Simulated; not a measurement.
# Ta2C: a strain scan

Aim: for Ta2C, strain the cell along the Voigt pattern (1, 1, 0, 0, 0, 0).

Computed with an electronic-structure code (DFT r2SCAN, scalar-relativistic, plane waves, PAW, unless a step's input says otherwise).

2 further runs of the same task are left out: 2 set aside as unsound or not needed. Runs told in other sessions of the task aren't counted.

## 1. The system as given

Symmetry: P-3m1, No. 164, trigonal system. The conventional cell has a = 3.110 Å, b = 3.110 Å, c = 4.942 Å, α = 90.00°, β = 90.00°, γ = 120.00°. Ta (site symmetry 3m) has 3 C at 2.19 Å in its first shell of neighbours. C (site symmetry -3m) has 6 Ta at 2.19 Å in its first shell of neighbours.

Coordinates:

```
CELL_PARAMETERS angstrom
3.11016 0.00000 0.00000
-1.55508 2.69348 0.00000
0.00000 0.00000 4.94230
ATOMIC_POSITIONS crystal
Ta 0.33333 0.66667 0.25356
Ta 0.66667 0.33333 0.74644
C 0.00000 0.00000 0.00000
```

It is the result of an earlier relaxation at this level (volume 13.80 Å³/atom; gap on the mesh: none (metal)).

## 2. Zero of energy

Reference values: F = -20142.4040 eV; pressure 0.01 GPa; largest force 0.002 eV/Å; gap on the mesh none (metal). It was computed beforehand with the settings of the runs below.

## 3. Next: a strain scan

The cell is strained by ε times the Voigt pattern (1, 1, 0, 0, 0, 0) (xx, yy, zz, yz, xz, xy; engineering shear), with fractional coordinates fixed (clamped ions). The stress on the pattern is the sum of the stress components weighted by it, tension positive.

## 4. Point ε = -0.1500

Input file input.yaml:

```yaml
crystal:
  lattice:
    - [2.643639788, 0.0, 0.0]
    - [-1.321819894, 2.2894592149, 0.0]
    - [0.0, 0.0, 4.9422989461]
  atoms:
    - { symbol: Ta, position: [0.3333333333, 0.6666666667, 0.2535635792] }
    - { symbol: Ta, position: [0.6666666667, 0.3333333333, 0.7464364208] }
    - { symbol: C, position: [0.0, 0.0, 0.0] }
basis:
  ecutwfc: 500
kpoints:
  mp_grid: { grid: [18, 18, 10] }
hamiltonian:
  xc: r2scan
scf:
  occupations: { method: gaussian, width: 0.15 }
output:
  forces: true
  stress: true
  eigenvalues: true
```

Started as:

```bash
$ dft run input.yaml --threads 1 --pin off --max-ram 2560MiB --backend cpu --events-out ev --progress --plain --runs-dir out
```

Standard output, shortened:

```text
Warning: RAYON_NUM_THREADS=1 ignored (pool sized by the plan → 1); use --threads N
[...]
Pseudopotentials: kind: paw
Pseudopotential: Ta, paw, valence charge 13, recommended cutoff 500 eV (meta_gga), Ta.paw
Pseudopotential: C, paw, valence charge 4, recommended cutoff 500 eV (meta_gga), C.paw
Functional definition: r2SCAN
[...]
Crystal: 3 atoms, lattice volume = 29.913 Å³
Basis set: ecut = 500 eV, 751 PW (Γ), exchange–correlation on 80×80×160 points (64 copies of the dense FFT grid, shifted against one another)
Bands: 19, of which v1, the nominal top of the filled ones, is band 15 counted from 1 (14 counted from 0)
Symmetry: 12 space group operations
Space group: P-3m1 (ITA 164), of the structure as read, at distance tolerance 3.1e-5 Å
k-points: 330 of 3240
[...]
SCF iter   1: F=—  HF=-20136.388513 eV  |F-HF|=—  |Δ(HF+E_count)|=         —  Δρ=1.30e-2  dr2=4.44e-2  dr2_τ=4.97e-1  ethr=1.77e-3  ⟨swp⟩=5.4  Hψ=31470  notcnv=0
[...]
SCF iter   8: F=-20136.570069 eV  HF=-20136.570069 eV  |F-HF|=3.52e-9  |Δ(HF+E_count)|=   2.46e-8  Δρ=8.70e-6  dr2=1.11e-8  dr2_τ=2.24e-9  ethr=3.33e-10  ⟨swp⟩=4.1  Hψ=28635  notcnv=0
[...]
SCF converged after 8 iterations
Free energy (F): -20136.570069 eV
[...]
E sigma→0 (E₀):  -20136.563823 eV
Entropy (-TS):   -0.012493 eV (-4.164 meV/atom)
Fermi energy:    26.197610 eV
[...]
--- Forces (eV/Å), atoms counted from 1 ---
  atom   1  Ta     0.00000000     0.00000000     4.15454183
  atom   2  Ta     0.00000000    -0.00000000    -4.15454183
  atom   3  C      0.00000000     0.00000000     0.00000000
[...]
--- Stress (GPa, compression-positive) ---
      206.410178       0.000000       0.000000
        0.000000     206.410178       0.000000
       -0.000000       0.000000     108.020613
  P = ⅓ Tr σ = 173.6137 GPa (1736.137 kbar)
--- Band table (eV; the first three rows and the last of 330) ---
  k-point 0: bands = ["-42.8537", "-42.6928", "-10.2266", "-8.2970", "-7.7818", "-7.7818", "-7.6694", "-7.6694", "10.8875", "17.0991", "22.1566", "22.1566", "22.3310", "24.0049", "26.5577", "26.5577", "28.9422", "29.4292", "29.4292"]
[...]
```

It took 46 s on 1 thread of Intel Xeon at 2.50GHz (Skylake/Cascade Lake), shared host; peak memory 0.56 GiB.

## 5. Point ε = 0.1125

input.yaml: that of step 4 with these lines changed.

```diff
@@ -2,4 +2,4 @@
   lattice:
-    - [2.643639788, 0.0, 0.0]
-    - [-1.321819894, 2.2894592149, 0.0]
+    - [3.4600579579, 0.0, 0.0]
+    - [-1.730028979, 2.9964980901, 0.0]
     - [0.0, 0.0, 4.9422989461]
```

Started as:

```bash
$ dft run input.yaml --threads 1 --pin off --max-ram 2560MiB --backend cpu --events-out ev --progress --plain --runs-dir out
```

Standard output, shortened:

```text
Warning: RAYON_NUM_THREADS=1 ignored (pool sized by the plan → 1); use --threads N
[...]
[... 4 set-up lines as earlier in the session ...]
[...]
Crystal: 3 atoms, lattice volume = 51.242 Å³
Basis set: ecut = 500 eV, 1279 PW (Γ), exchange–correlation on 108×108×160 points (64 copies of the dense FFT grid, shifted against one another)
Bands: 19, of which v1, the nominal top of the filled ones, is band 15 counted from 1 (14 counted from 0)
[... 1 set-up line as earlier in the session ...]
Space group: P-3m1 (ITA 164), of the structure as read, at distance tolerance 3.7e-5 Å
k-points: 330 of 3240
[...]
SCF converged after 7 iterations
Free energy (F): -20140.701520 eV
[...]
E sigma→0 (E₀):  -20140.696281 eV
Entropy (-TS):   -0.010477 eV (-3.492 meV/atom)
Fermi energy:    14.383721 eV
[...]
--- Forces (eV/Å), atoms counted from 1 ---
  atom   1  Ta    -0.00000000    -0.00000000    -1.05645371
  atom   2  Ta     0.00000000     0.00000000     1.05645371
  atom   3  C      0.00000000     0.00000000     0.00000000
[...]
--- Stress (GPa, compression-positive) ---
      -45.412066      -0.000000      -0.000000
       -0.000000     -45.412066      -0.000000
       -0.000000      -0.000000     -22.242409
  P = ⅓ Tr σ = -37.6888 GPa (-376.888 kbar)
--- Band table (eV; the first three rows and the last of 330) ---
  k-point 0: bands = ["-55.9938", "-55.9533", "-21.9299", "-21.7047", "-21.7047", "-21.6054", "-21.6054", "-21.4145", "1.7889", "8.7730", "11.0194", "11.0194", "11.2604", "14.7783", "14.7783", "15.0532", "15.0532", "15.3552", "16.4327"]
[...]
```

Wall time 66 s (1 thread of Intel Xeon at 2.50GHz (Skylake/Cascade Lake), shared host); peak memory 0.73 GiB.

## 6. ε = -0.0750

input.yaml: that of step 5 with these lines changed.

```diff
@@ -2,4 +2,4 @@
   lattice:
-    - [3.4600579579, 0.0, 0.0]
-    - [-1.730028979, 2.9964980901, 0.0]
+    - [2.8769021223, 0.0, 0.0]
+    - [-1.4384510612, 2.4914703221, 0.0]
     - [0.0, 0.0, 4.9422989461]
@@ -21 +21,5 @@
   eigenvalues: true
+  write_density: true
+  write_potential: true
+  elf: true
+  volumetric_format: npy
```

Started as:

```bash
$ dft run input.yaml --threads 1 --pin off --max-ram 2560MiB --backend cpu --events-out ev --progress --plain --runs-dir out
```

Standard output, shortened:

```text
Warning: RAYON_NUM_THREADS=1 ignored (pool sized by the plan → 1); use --threads N
[...]
[... 4 set-up lines as earlier in the session ...]
[...]
Crystal: 3 atoms, lattice volume = 35.425 Å³
Basis set: ecut = 500 eV, 895 PW (Γ), exchange–correlation on 96×96×160 points (64 copies of the dense FFT grid, shifted against one another)
Bands: 19, of which v1, the nominal top of the filled ones, is band 15 counted from 1 (14 counted from 0)
[... 1 set-up line as earlier in the session ...]
Space group: P-3m1 (ITA 164), of the structure as read, at distance tolerance 3.3e-5 Å
k-points: 330 of 3240
[...]
SCF converged after 7 iterations
Free energy (F): -20141.189758 eV
[...]
E sigma→0 (E₀):  -20141.186814 eV
Entropy (-TS):   -0.005888 eV (-1.963 meV/atom)
Fermi energy:    21.813294 eV
[...]
--- Forces (eV/Å), atoms counted from 1 ---
  atom   1  Ta    -0.00000000     0.00000000     1.42619581
  atom   2  Ta     0.00000000    -0.00000000    -1.42619581
  atom   3  C      0.00000000     0.00000000     0.00000000
[...]
--- Stress (GPa, compression-positive) ---
       74.332493       0.000000      -0.000000
        0.000000      74.332493       0.000000
       -0.000000       0.000000      35.714026
  P = ⅓ Tr σ = 61.4597 GPa (614.597 kbar)
--- Band table (eV; the first three rows and the last of 330) ---
  k-point 0: bands = ["-47.4453", "-47.3359", "-14.2116", "-12.8881", "-12.8881", "-12.8812", "-12.7709", "-12.7709", "7.2605", "13.7155", "17.9199", "17.9199", "18.2579", "20.9662", "22.4107", "22.4107", "23.9464", "23.9464", "24.7883"]
[...]
```

Run time: 61 s. Hardware: 1 thread of Intel Xeon at 2.50GHz (Skylake/Cascade Lake), shared host; peak memory 0.6 GiB.

Density in a lattice plane of the grid's cell (edges 2.88 and 4.94 Å, at 0.000 of the third edge), which holds C.

Ten even steps from '0' (0.20 e/Å³) to '9' (1.81 e/Å³):
```
99853110113589
87642111112467
44322222222234
22112345432112
10112467642110
00001356531000
00001133311000
00000011100000
00000000000000
00000000000000
00000000000000
00000011100000
00001133311000
00001356531000
10112467642110
22112345432112
44322222222234
87642111112467
99853110113589
99963100013699
```
Columns run along the first of these edges and rows up along the second, over one cell in 14 and 20 even steps from the bottom left corner. Atoms in the plane (fractional): C at (0.00, 0.00).

ELF in the same plane.

Ten even steps from '0' (0.01) to '9' (0.76):
```
24898632358984
88996321236998
99863222223689
88632345432368
65322456542235
54322356532234
54322234322234
65432222222345
76654333334566
77665444445667
76654333334566
65432222222345
54322234322234
54322356532234
65322456542235
88632345432368
99863222223689
88996321236998
24898532368984
01699743479961
```
Columns run along the first of these edges and rows up along the second, over one cell in 14 and 20 even steps from the bottom left corner. Atoms in the plane (fractional): C at (0.00, 0.00).

Both are smooth fields of the valence electrons: close to the nuclei they are not physical.

The highest ELF values outside the cores: 0.78 in the shell around C, 0.7 Å from C; 0.76 between the atoms, 1.7 Å from Ta.

## 7. At ε = 0.0375

input.yaml: that of step 6 with these lines changed.

```diff
@@ -2,4 +2,4 @@
   lattice:
-    - [2.8769021223, 0.0, 0.0]
-    - [-1.4384510612, 2.4914703221, 0.0]
+    - [3.2267956236, 0.0, 0.0]
+    - [-1.6133978118, 2.7944869829, 0.0]
     - [0.0, 0.0, 4.9422989461]
@@ -21,5 +21 @@
   eigenvalues: true
-  write_density: true
-  write_potential: true
-  elf: true
-  volumetric_format: npy
```

Started as:

```bash
$ dft run input.yaml --threads 1 --pin off --max-ram 2560MiB --backend cpu --events-out ev --progress --plain --runs-dir out
```

Standard output, shortened:

```text
Warning: RAYON_NUM_THREADS=1 ignored (pool sized by the plan → 1); use --threads N
[...]
[... 4 set-up lines as earlier in the session ...]
[...]
Crystal: 3 atoms, lattice volume = 44.566 Å³
Basis set: ecut = 500 eV, 1105 PW (Γ), exchange–correlation on 96×96×160 points (64 copies of the dense FFT grid, shifted against one another)
Bands: 19, of which v1, the nominal top of the filled ones, is band 15 counted from 1 (14 counted from 0)
[... 1 set-up line as earlier in the session ...]
Space group: P-3m1 (ITA 164), of the structure as read, at distance tolerance 3.5e-5 Å
k-points: 330 of 3240
[...]
SCF converged after 7 iterations
Free energy (F): -20142.176204 eV
[...]
E sigma→0 (E₀):  -20142.171944 eV
Entropy (-TS):   -0.008520 eV (-2.840 meV/atom)
Fermi energy:    17.026835 eV
[...]
--- Forces (eV/Å), atoms counted from 1 ---
  atom   1  Ta     0.00000000    -0.00000000    -0.46346865
  atom   2  Ta     0.00000000     0.00000000     0.46346865
  atom   3  C      0.00000000     0.00000000     0.00000000
[...]
--- Stress (GPa, compression-positive) ---
      -21.592830       0.000000      -0.000000
       -0.000000     -21.592830      -0.000000
       -0.000000      -0.000000     -10.279279
  P = ⅓ Tr σ = -17.8216 GPa (-178.216 kbar)
--- Band table (eV; the first three rows and the last of 330) ---
  k-point 0: bands = ["-53.0276", "-52.9672", "-19.2058", "-18.7017", "-18.7017", "-18.5915", "-18.5915", "-18.4536", "3.5507", "10.3583", "13.3087", "13.3087", "13.6177", "17.4092", "17.5399", "17.5399", "17.9019", "17.9019", "19.2921"]
[...]
```

Run time: 61 s. Hardware: 1 thread of Intel Xeon at 2.50GHz (Skylake/Cascade Lake), shared host; peak memory 0.66 GiB.

## 8. Results of the scan

All points in order; energies are free energies above the reference cell:

```
      ε  ΔE (meV/atom)  stress on the pattern (GPa)  pressure (GPa)
-0.1500         1944.6                      -412.82           173.6
-0.0750          404.8                      -148.66            61.5
 0.0000            0.0                         0.01             0.0
 0.0375           75.9                        43.19           -17.8
 0.1125          567.5                        90.82           -37.7
```

## 9. Summary of results

| quantity | value |
| --- | --- |
| slope of the stress at ε = 0, from the points at -0.0750, 0 and 0.0375 | 1428 GPa |

**Reading.** From the stress slope, C11 + C22 + 2 C12 is about 1428 GPa with the ions clamped; letting the atoms relax could not make it stiffer. The step is wide, so higher orders mix in. No sampled point lies below the undisturbed cell. The runs treat Ta without spin-orbit coupling.
